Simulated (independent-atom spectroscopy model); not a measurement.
# Characterising ScOs2 on paper

Ahead of a measurement on ScOs2, estimate its X-ray refractive index, its fluorescence spectrum, its core-loss edges and its thin-foil X-ray spectrum.

Program: independent-atom spectroscopy model, version 2. Model: independent atoms, textbook formulas over atomic cross sections; no chemical shifts or fine structure; level and line energies, yields and scattering factors come from tables. All values are calculated, but those marked as tabulated.

**1. The sample**

| Quantity | Value |
| --- | --- |
| formula | ScOs2 |
| density | 14.16 g/cm³ (from a DFT-relaxed cell) |
| molar mass | 425.42 g/mol |
| atoms per volume | 60.1 per nm³ |

```tsv
element	atoms (%)	mass (%)
Sc	33.3	10.6
Os	66.7	89.4
```

**2. Optical constants in the X-ray range**

Model: refractive index n = 1 - delta + i beta from Henke atomic scattering factors, independent atoms (rough under about 100 eV); 1/e length of the intensity, critical angle sqrt(2 delta) where beta is under 0.3 delta.

The inputs of this calculation:

```json
{
  "elements": ["Sc", "Os"],
  "counts": [1, 2],
  "density": 14.16,
  "photon_energy": [676.8, 702.0, 1253.6, 1486.7, 2293.2, 6930.3, 7100.0, 8047.8, 10000.0, 10200.0]
}
```

Units: density in g/cm³, photon_energy in eV.

The script writes no log. Its result record:

```text
{
  "status": "converged",
  "delta": [0.0029749, 0.0028501, 0.0010511, 0.00073385, 0.00032612, 4.7577e-05, 4.5291e-05, 3.5015e-05, 2.2002e-05, 2.1007e-05],
  "beta": [0.0018645, 0.0016967, 0.00031102, 0.00018234, 0.00017426, 5.2711e-06, 4.8354e-06, 3.0865e-06, 1.4091e-06, 1.31e-06],
  "attenuation_length [um]": [0.078188, 0.082835, 0.25305, 0.36396, 0.2469, 2.7009, 2.8738, 3.972, 7.0017, 7.384],
  "critical_angle [deg]": ["-", "-", 2.6269, 2.195, "-", 0.5589, 0.54531, 0.47947, 0.38007, 0.37138],
  "electron_density [1/A^3]": 3.4682
}
```

As a table, with the wavelength and the ratio β/δ:

```tsv
energy (eV)	λ (nm)	δ	β	β/δ	1/e length (μm)
676.80	1.832	0.00297	0.00186	0.63	0.0782
702.00	1.766	0.00285	0.00170	0.60	0.0828
1253.6	0.9890	0.00105	3.11e-04	0.30	0.253
1486.7	0.8340	7.34e-04	1.82e-04	0.25	0.364
2293.2	0.5407	3.26e-04	1.74e-04	0.53	0.247
6930.3	0.1789	4.76e-05	5.27e-06	0.11	2.70
7100.0	0.1746	4.53e-05	4.84e-06	0.11	2.87
8047.8	0.1541	3.50e-05	3.09e-06	0.088	3.97
10000	0.1240	2.20e-05	1.41e-06	0.064	7.00
10200	0.1216	2.10e-05	1.31e-06	0.062	7.38
```

**3. X-ray fluorescence of a thick sample**

Model: primary fluorescence of a thick sample under monochromatic X-rays (Sherman equation, cascade cross sections of xraylib); no secondary enhancement or detector response; lines over 1 keV and 0.3 percent, close pairs merged; depth is the 1/e depth of the way in and out.

The inputs of this calculation:

```json
{
  "elements": ["Sc", "Os"],
  "counts": [1, 2],
  "density": 14.16,
  "photon_energy": 40.0,
  "incidence_angle": 90,
  "take_off_angle": 30
}
```

Units: density in g/cm³, photon_energy in keV, incidence_angle in degrees, take_off_angle in degrees.

The script writes no log. Its result record:

```text
{
  "status": "converged",
  "line_element": ["Os", "Os", "Sc", "Os", "Os", "Os", "Os", "Os", "Os", "Os", "Os", "Os", "Os"],
  "line_name": ["Ma1+2", "Mb", "Ka1+2", "Ll", "La1+2", "Ln", "Lb4", "Lb6", "Lb1", "Lb3", "Lb2+15", "Lg1", "Lg2+3"],
  "line_energy [keV]": [1.9089, 1.977, 4.0891, 7.8224, 8.9036, 9.3365, 10.176, 10.217, 10.354, 10.511, 10.596, 12.096, 12.466],
  "line_intensity [% of strongest]": [2.1665, 0.56492, 0.49841, 3.4948, 100.0, 1.9113, 17.733, 1.6229, 91.262, 23.218, 27.608, 11.3, 5.4902],
  "line_depth [um]": [0.32799, 0.25303, 0.3989, 1.7705, 2.4363, 2.7366, 3.3734, 3.4064, 3.5187, 3.6489, 3.7211, 2.2853, 1.8354]
}
```

Spectrum (XRF), without widths or background.

```
 Os Mα1+2 1.909      2.17 #
    Os Mβ 1.977     0.565 
 Sc Kα1+2 4.089     0.498 
    Os Lℓ 7.822      3.49 #
 Os Lα1+2 8.904       100 ################################
    Os Lη 9.336      1.91 #
   Os Lβ4 10.18      17.7 ######
   Os Lβ6 10.22      1.62 #
   Os Lβ1 10.35      91.3 #############################
   Os Lβ3 10.51      23.2 #######
Os Lβ2+15 10.60      27.6 #########
   Os Lγ1 12.10      11.3 ####
 Os Lγ2+3 12.47      5.49 ##
```
(% of the strongest)

**4. Core-loss edges**

Model: core-loss signal of a thin specimen = atoms x partial cross section (first Born, Dirac-Hartree-Slater continuum), each subshell from its own tabulated edge; single scattering, no white lines; K, p, d and f edges from 35 to 3200 eV, the lower partner alone where a pair is split widely.

The inputs of this calculation:

```json
{
  "elements": ["Sc", "Os"],
  "counts": [1, 2],
  "density": 14.16,
  "beam_energy": 80,
  "collection_angle": 10,
  "window": 100
}
```

Units: density in g/cm³, beam_energy in keV, collection_angle in mrad, window in eV.

The script writes no log. Its result record:

```text
{
  "status": "converged",
  "edge_element": ["Os", "Os", "Os", "Sc", "Os", "Os"],
  "edge_name": ["O23", "N67", "N45", "L23", "N3", "M5"],
  "edge_energy [eV]": [44.5, 50.7, 278.5, 398.7, 470.7, 1960.0],
  "edge_cross_section [b]": [123750.0, 74771.0, 2989.5, 9427.4, 883.08, 79.342],
  "edge_signal [% of strongest]": [100.0, 60.423, 2.4158, 3.8092, 0.71362, 0.064117]
}
```

Spectrum (EELS); heights are relative areas.

```
Os O23 44.50       100 ################################
Os N67 50.70      60.4 ##############################
Os N45 278.5      2.42 #################
Sc L23 398.7      3.81 ###################
 Os N3 470.7     0.714 ############
  Os M5 1960    0.0641 ###
```
(bars on a logarithmic scale, % of the strongest)

**5. Thin-foil X-ray spectrum**

Model: thin-foil X-ray emission: photons = atoms x relativistic binary-encounter-Bethe cross section (averaged denominator) with Coster-Kronig feeding x tabulated yield and branching; no absorption or detector response; main K, L (from Ca) and M (from Gd) lines over 0.5 percent, close pairs merged.

The inputs of this calculation:

```json
{
  "elements": ["Sc", "Os"],
  "counts": [1, 2],
  "density": 14.16,
  "beam_energy": 200.0,
  "range_end": 10
}
```

Units: density in g/cm³, beam_energy in keV, range_end in keV.

The script writes no log. Its result record:

```text
{
  "status": "converged",
  "line_element": ["Sc", "Sc", "Sc", "Sc", "Sc", "Os", "Os", "Sc", "Sc", "Os", "Os", "Os"],
  "line_name": ["Ll", "Ln", "La1+2", "Lb1", "Lb3+4", "Ma1+2", "Mb", "Ka1+2", "Kb1+3", "Ll", "La1+2", "Ln"],
  "line_energy [keV]": [0.3484, 0.3529, 0.3956, 0.4001, 0.4681, 1.9089, 1.977, 4.0891, 4.4605, 7.8224, 8.9036, 9.3365],
  "line_intensity [% of strongest]": [3.0195, 1.4735, 3.2993, 1.6725, 0.90735, 100.0, 30.456, 31.4, 4.0289, 2.9853, 62.077, 0.6754]
}
```

Spectrum (EDX), without widths or background.

```
   Sc Lℓ 0.3484      3.02 #
   Sc Lη 0.3529      1.47 
Sc Lα1+2 0.3956      3.30 #
  Sc Lβ1 0.4001      1.67 #
Sc Lβ3+4 0.4681     0.907 
 Os Mα1+2 1.909       100 ################################
    Os Mβ 1.977      30.5 ##########
 Sc Kα1+2 4.089      31.4 ##########
 Sc Kβ1+3 4.460      4.03 #
    Os Lℓ 7.822      2.99 #
 Os Lα1+2 8.904      62.1 ####################
    Os Lη 9.336     0.675
```
(% of the strongest)

**6. What came out**

| quantity | value |
| --- | --- |
| δ, β at 10200 eV | 2.10e-05, 1.31e-06 |
| 1/e length at 10200 eV | 7.38 μm |
| critical angle there | 0.371° |
| strongest fluorescence line | Os Lα1+2, 8.904 keV |
| depth of that line | 2.44 μm |
| strongest loss edge | Os O23, 44.50 eV |
| strongest thin-foil line | Os Mα1+2, 1.909 keV |

The 1/e length at 10200 eV is 94 times that at 676.8 eV. In the fluorescence the strongest is Os Lα1+2 at 8.904 keV; Os gives over 99 % of the summed signal with 67 % of the atoms. Os Lβ1 follows closely at 91 %. In the loss spectrum the strongest is Os O23 at 44.50 eV; Os gives 98 % of the summed signal with 67 % of the atoms. The strongest feature of the thin-foil spectrum is Os Mα1+2 at 1.909 keV. With 67 % of the atoms, Os carries 81 % of the listed signal. Bonding is absent from the model, so shifts and fine structure near edges are missing.
